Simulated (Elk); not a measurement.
Set up this calculation in Elk 11.2.3 (patched build), as the native input.

```
Task                          : optical spectrum
Functional                    : PBE
Potentials or basis           : APW+lo with conduction local orbitals
rgkmax                        : 8
k mesh                        : 8 × 8 × 7
Occupations                   : fermi-dirac, width 0.2 eV
Spin                          : no spin polarisation
Offset of the k mesh (vkloff) : [0.25, 0.5, 0.625]
tasks                         : [0, 120, 121]
Muffin-tin radii              : Te 2.55, Nb 2.55 bohr
gmaxvr                        : 14
lmaxapw                       : 10
lmaxo                         : 10
nrmtscf                       : 1.5
lorbcnd                       : yes
nempty                        : 20
epspot                        : 1e-06
epsengy                       : 1e-05
maxscl                        : 120
wplot                         : 200,100,0,0,1
optcomp                       : [[1, 1], [2, 2], [3, 3]]
```

The system is NbTe.

```
Te Nb
1.0
     3.70297    0.00000    0.00000
    -1.85149    3.20687    0.00000
     0.00000    0.00000    3.69421
Te Nb
1 1
Direct
  0.66667 0.33333 0.00000
  0.00000 0.00000 0.50000
```

The cell comes from a database or a generator and needn't be the stable form of this composition.

One way to write it, as run:

elk.in

```
tasks
  0
  120
  121

xctype
  20

rgkmax
  8.0

gmaxvr
  14.0

lmaxapw
  10

lmaxo
  10

nrmtscf
  1.5

lorbcnd
  .true.

nempty
  20

epspot
  1e-06

epsengy
  1e-05

maxscl
  120

stype
  3

swidth
  0.007349864

wplot
  200 100 0
  0.0 1.0

optcomp
  1 1
  2 2
  3 3

sppath
  './'

avec
  6.99760743718 0.00000000000 0.00000000000
  -3.49880371859 6.06010580639 0.00000000000
  0.00000000000 0.00000000000 6.98104703658

atoms
  2
  'Te.in'
  1
  0.6666666667 0.3333333333 0.0000000000   0.000 0.000 0.000
  'Nb.in'
  1
  0.0000000000 0.0000000000 0.5000000000   0.000 0.000 0.000

ngridk
  8 8 7

vkloff
  0.25 0.5 0.625
```

Te.in

```
 'Te'                                       : spsymb
 'tellurium'                                : spname
  -52.0000                                  : spzn
   232600.5708                              : spmass
  0.277350E-06    2.5500    40.9670    600    : rminsp, rmt, rmaxsp, nrmt
  17                                        : nstsp
   1   0   1   2.00000  T                   : nsp, lsp, ksp, occsp, spcore
   2   0   1   2.00000  T
   2   1   1   2.00000  T
   2   1   2   4.00000  T
   3   0   1   2.00000  T
   3   1   1   2.00000  T
   3   1   2   4.00000  T
   3   2   2   4.00000  T
   3   2   3   6.00000  T
   4   0   1   2.00000  T
   4   1   1   2.00000  T
   4   1   2   4.00000  T
   4   2   2   4.00000  F
   4   2   3   6.00000  F
   5   0   1   2.00000  F
   5   1   1   2.00000  F
   5   1   2   2.00000  F
   1                                        : apword
    0.1500   0  F                           : apwe0, apwdm, apwve
   0                                        : nlx
   5                                        : nlorb
   0   2                                    : lorbl, lorbord
    0.1500   0  F                           : lorbe0, lorbdm, lorbve
    0.1500   1  F
   1   2                                    : lorbl, lorbord
    0.1500   0  F                           : lorbe0, lorbdm, lorbve
    0.1500   1  F
   2   2                                    : lorbl, lorbord
    0.1500   0  F                           : lorbe0, lorbdm, lorbve
    0.1500   1  F
   2   2                                    : lorbl, lorbord
    0.1500   0  F                           : lorbe0, lorbdm, lorbve
   -1.5022   0  T
   0   2                                    : lorbl, lorbord
    0.1500   0  F                           : lorbe0, lorbdm, lorbve
   -0.5594   0  T
```

Nb.in

```
 'Nb'                                       : spsymb
 'niobium'                                  : spname
  -41.0000                                  : spzn
   169357.9704                              : spmass
  0.312348E-06    2.5500    48.5558    600    : rminsp, rmt, rmaxsp, nrmt
  15                                        : nstsp
   1   0   1   2.00000  T                   : nsp, lsp, ksp, occsp, spcore
   2   0   1   2.00000  T
   2   1   1   2.00000  T
   2   1   2   4.00000  T
   3   0   1   2.00000  T
   3   1   1   2.00000  T
   3   1   2   4.00000  T
   3   2   2   4.00000  T
   3   2   3   6.00000  T
   4   0   1   2.00000  F
   4   1   1   2.00000  F
   4   1   2   4.00000  F
   4   2   2   3.00000  F
   4   2   3   1.00000  F
   5   0   1   1.00000  F
   1                                        : apword
    0.1500   0  F                           : apwe0, apwdm, apwve
   0                                        : nlx
   6                                        : nlorb
   0   2                                    : lorbl, lorbord
    0.1500   0  F                           : lorbe0, lorbdm, lorbve
    0.1500   1  F
   1   2                                    : lorbl, lorbord
    0.1500   0  F                           : lorbe0, lorbdm, lorbve
    0.1500   1  F
   2   2                                    : lorbl, lorbord
    0.1500   0  F                           : lorbe0, lorbdm, lorbve
    0.1500   1  F
   0   2                                    : lorbl, lorbord
    0.1500   0  F                           : lorbe0, lorbdm, lorbve
   -2.1446   0  T
   1   2                                    : lorbl, lorbord
    0.1500   0  F                           : lorbe0, lorbdm, lorbve
   -1.2440   0  T
   2   2                                    : lorbl, lorbord
    0.1500   0  F                           : lorbe0, lorbdm, lorbve
   -0.1141   0  T
```

Potentials or basis: APW+lo with conduction local orbitals.

Run with:

```bash
$ OMP_NUM_THREADS=2 elk
```

It gave:

| Property | Result |
| --- | --- |
| Band gap on the k mesh | none (metal or under the smearing width) |
| Density of states at the Fermi level | 1.46 states/eV per cell |

Caveat: the basis isn't converged for spectra; spectra need much finer meshes, so this one isn't converged; independent-particle spectra lack excitons; the intraband (Drude) part of a metal's response may be missing; some core charge leaks from the spheres.

Wall time 11 min on 2 threads of Arm Neoverse V2 (shared host), peak memory 0.41 GiB.
